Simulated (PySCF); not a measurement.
# C₆H₅F: a look at the electrons

Aim: take C₆H₅F and treat its π system by CASSCF and NEVPT2 and analyse its density (charges, bond critical points, surface potential).

Method: levels as typed in each script, gas phase, geometry from GFN2-xTB; program: PySCF 2.14.0.

1 further run of the same task is left out (it didn't finish).

### 1 Starting geometry

SMILES `Fc1ccccc1`, 12 atoms, charge 0, spin multiplicity 1.

Bond lengths: F1–C2 1.351 Å, C2–C3 1.383 Å, C2–C7 1.383 Å, C3–C4 1.384 Å, C3–H8 1.079 Å, C4–C5 1.385 Å, C4–H9 1.079 Å, C5–C6 1.385 Å, C5–H10 1.079 Å, C6–C7 1.384 Å, C6–H11 1.079 Å, C7–H12 1.079 Å. Angles: F1–C2–C3 118.9°, F1–C2–C7 118.9°, C3–C2–C7 122.1°, C2–C3–C4 118.6°, C2–C3–H8 119.8°, C4–C3–H8 121.6°, C3–C4–C5 120.3°, C3–C4–H9 119.6°, C5–C4–H9 120.1°, C4–C5–C6 120.2°, C4–C5–H10 119.9°, C6–C5–H10 119.9°, C5–C6–C7 120.3°, C5–C6–H11 120.1°, C7–C6–H11 119.6°, C2–C7–C6 118.5°, C2–C7–H12 119.8°, C6–C7–H12 121.6°.

As a file:

```csv
atom,x (Å),y (Å),z (Å)
F1,2.2747,0.0001,0.0000
C2,0.9240,-0.0001,0.0000
C3,0.2549,-1.2101,0.0000
C4,-1.1292,-1.2007,0.0000
C5,-1.8196,0.0000,0.0000
C6,-1.1292,1.2007,0.0000
C7,0.2549,1.2101,0.0000
H8,0.8146,-2.1322,0.0000
H9,-1.6687,-2.1357,0.0000
H10,-2.8990,0.0003,0.0000
H11,-1.6687,2.1357,0.0000
H12,0.8146,2.1322,0.0000
```

### 2 The π active space (6-31+g*)

File input.py:

```python
import numpy as np
from pyscf import gto, scf, dft, mcscf, mrpt
from pyscf.mcscf import avas

def solve(mol, dm0=None, hcore=None):
    mf = scf.ROHF(mol) if mol.spin else scf.RHF(mol)
    mf = mf.density_fit(auxbasis='def2-universal-jkfit')
    mf.conv_tol, mf.max_cycle = 1e-8, 80
    if hcore is not None:
        mf.get_hcore = lambda *args: hcore
    mf.kernel(dm0)
    if not mf.converged:
        mf = mf.newton().run(mf.mo_coeff, mf.mo_occ, max_cycle=30)
    assert mf.converged, 'SCF not converged'
    return mf

mol = gto.M(atom='''
F      2.27468     0.00008     0.00000
C      0.92396    -0.00011     0.00000
C      0.25494    -1.21010     0.00000
C     -1.12915    -1.20073     0.00000
C     -1.81963     0.00003     0.00000
C     -1.12917     1.20068     0.00000
C      0.25492     1.21008     0.00000
H      0.81459    -2.13216     0.00000
H     -1.66867    -2.13573     0.00000
H     -2.89904     0.00025     0.00000
H     -1.66870     2.13568     0.00000
H      0.81456     2.13215     0.00000
''', basis='6-31+g*', charge=0, spin=0, verbose=4)
mf = solve(mol)
ncas, nel, orbs = avas.avas(mf, ['C 2pz'], threshold=0.5, openshell_option=3)
print('active space', nel, ncas)
assert 2 <= ncas <= 10, 'active space too large or empty'
mc = mcscf.CASSCF(mf, ncas, nel)
mc.natorb, mc.max_cycle_macro = True, 60
mc.fix_spin_(ss=mol.spin / 2 * (mol.spin / 2 + 1))
mc.kernel(orbs)
occ = mc.mo_occ[mc.ncore:mc.ncore + ncas]
print('natural occupations', occ.round(4))
e2 = mrpt.NEVPT(mc).kernel()
out = dict(c=mc.mo_coeff[:, mc.ncore:mc.ncore + ncas], occ=occ, e=mc.e_tot, e2=e2, ehf=mf.e_tot, ok=mc.converged, nel=nel, w0=abs(mc.ci).max() ** 2, dm=mc.make_rdm1())
# the other spin state at the same geometry
other = mol.copy().set(spin=2).build()
mo = scf.ROHF(other).density_fit(auxbasis='def2-universal-jkfit').run()
na = (nel + other.spin) // 2
m2 = mcscf.CASSCF(mo, ncas, (na, nel - na))
m2.natorb = True
m2.fix_spin_(ss=other.spin / 2 * (other.spin / 2 + 1))
m2.kernel(mc.mo_coeff)
e2o = mrpt.NEVPT(m2).kernel()
print('other state above this one / eV: CASSCF', (m2.e_tot - mc.e_tot) * 27.211386, 'NEVPT2', (m2.e_tot + e2o - mc.e_tot - e2) * 27.211386)
np.savez('result.npz', eo=m2.e_tot, e2o=e2o, oko=m2.converged, occo=m2.mo_occ[mc.ncore:mc.ncore + ncas], co=m2.mo_coeff[:, mc.ncore:mc.ncore + ncas], **out)
```

Command:

```
$ OMP_NUM_THREADS=1 python input.py
```

### 4 Density, bond paths and surface potential (CAM-B3LYP/6-311g**)

File input.py:

```python
import numpy as np
from pyscf import gto, scf, dft
from pyscf.scf import atom_ks, atom_hf
from scipy.linalg import block_diag

def solve(mol, dm0=None, hcore=None):
    mf = (dft.UKS if mol.spin else dft.RKS)(mol, xc='camb3lyp')
    mf.grids.level = 3
    mf = mf.density_fit(auxbasis='def2-universal-jkfit')
    mf.conv_tol, mf.max_cycle = 1e-8, 80
    if hcore is not None:
        mf.get_hcore = lambda *args: hcore
    mf.kernel(dm0)
    if not mf.converged:
        mf = mf.newton().run(mf.mo_coeff, mf.mo_occ, max_cycle=30)
    assert mf.converged, 'SCF not converged'
    return mf

mol = gto.M(atom='''
F      2.27468     0.00008     0.00000
C      0.92396    -0.00011     0.00000
C      0.25494    -1.21010     0.00000
C     -1.12915    -1.20073     0.00000
C     -1.81963     0.00003     0.00000
C     -1.12917     1.20068     0.00000
C      0.25492     1.21008     0.00000
H      0.81459    -2.13216     0.00000
H     -1.66867    -2.13573     0.00000
H     -2.89904     0.00025     0.00000
H     -1.66870     2.13568     0.00000
H      0.81456     2.13215     0.00000
''', basis='6-311g**', charge=0, spin=0, verbose=4)
mf = solve(mol)
mf.analyze()
# spherically averaged free atoms, for the promolecule
atm = atom_ks.get_atm_nrks(mol, xc='camb3lyp')
pro = block_diag(*[(atm[a[0]][2] * atm[a[0]][3]) @ atm[a[0]][2].T for a in mol._atom])
np.savez('result.npz', e=mf.e_tot, c=mf.mo_coeff, occ=mf.mo_occ, eps=mf.mo_energy, pro=pro, dip=mf.dip_moment(verbose=0), s2=mf.spin_square()[0])
```

(Steps that only read results are left out.)

Q: Predict the outcome of this session. Wanted: triplet less singlet, CASSCF and NEVPT2; weight of the leading determinant; dipole moment; HOMO, LUMO.

The runs gave:

| quantity | value |
| --- | --- |
| triplet less singlet, CASSCF and NEVPT2 (6-31+g*) | +4.01 and +4.47 eV |
| weight of the leading determinant | 0.89 |
| dipole moment (CAM-B3LYP/6-311g**) | 1.57 D |
| HOMO, LUMO (CAM-B3LYP/6-311g**) | -8.39, 0.75 eV |

What this shows: At CAM-B3LYP/6-311g**: The highest Hirshfeld charge is on C2 (+0.09 e), the lowest on F1 (−0.09 e). Against the measured dipole moment of C6H5F, 1.6 D (NIST CCCBDB Release 22 (SRD 101), experimental dipoles), the calculated 1.57 D is off by -0.03 D. The geometry is from GFN2-xTB, and vibration is left out. The geometry was not optimised at these levels.

**Sources of the measured values.**

NIST CCCBDB Release 22 (SRD 101), experimental dipoles reports, for the gas of C6H5F: dipole moment 1.6 D.

Cost: of two timed runs behind this (inputs of 12 atoms), the shorter took 28 s of wall time and the longer 2 min, on one thread of Arm Neoverse V2. The hosts were shared with other jobs, which can slow a run.
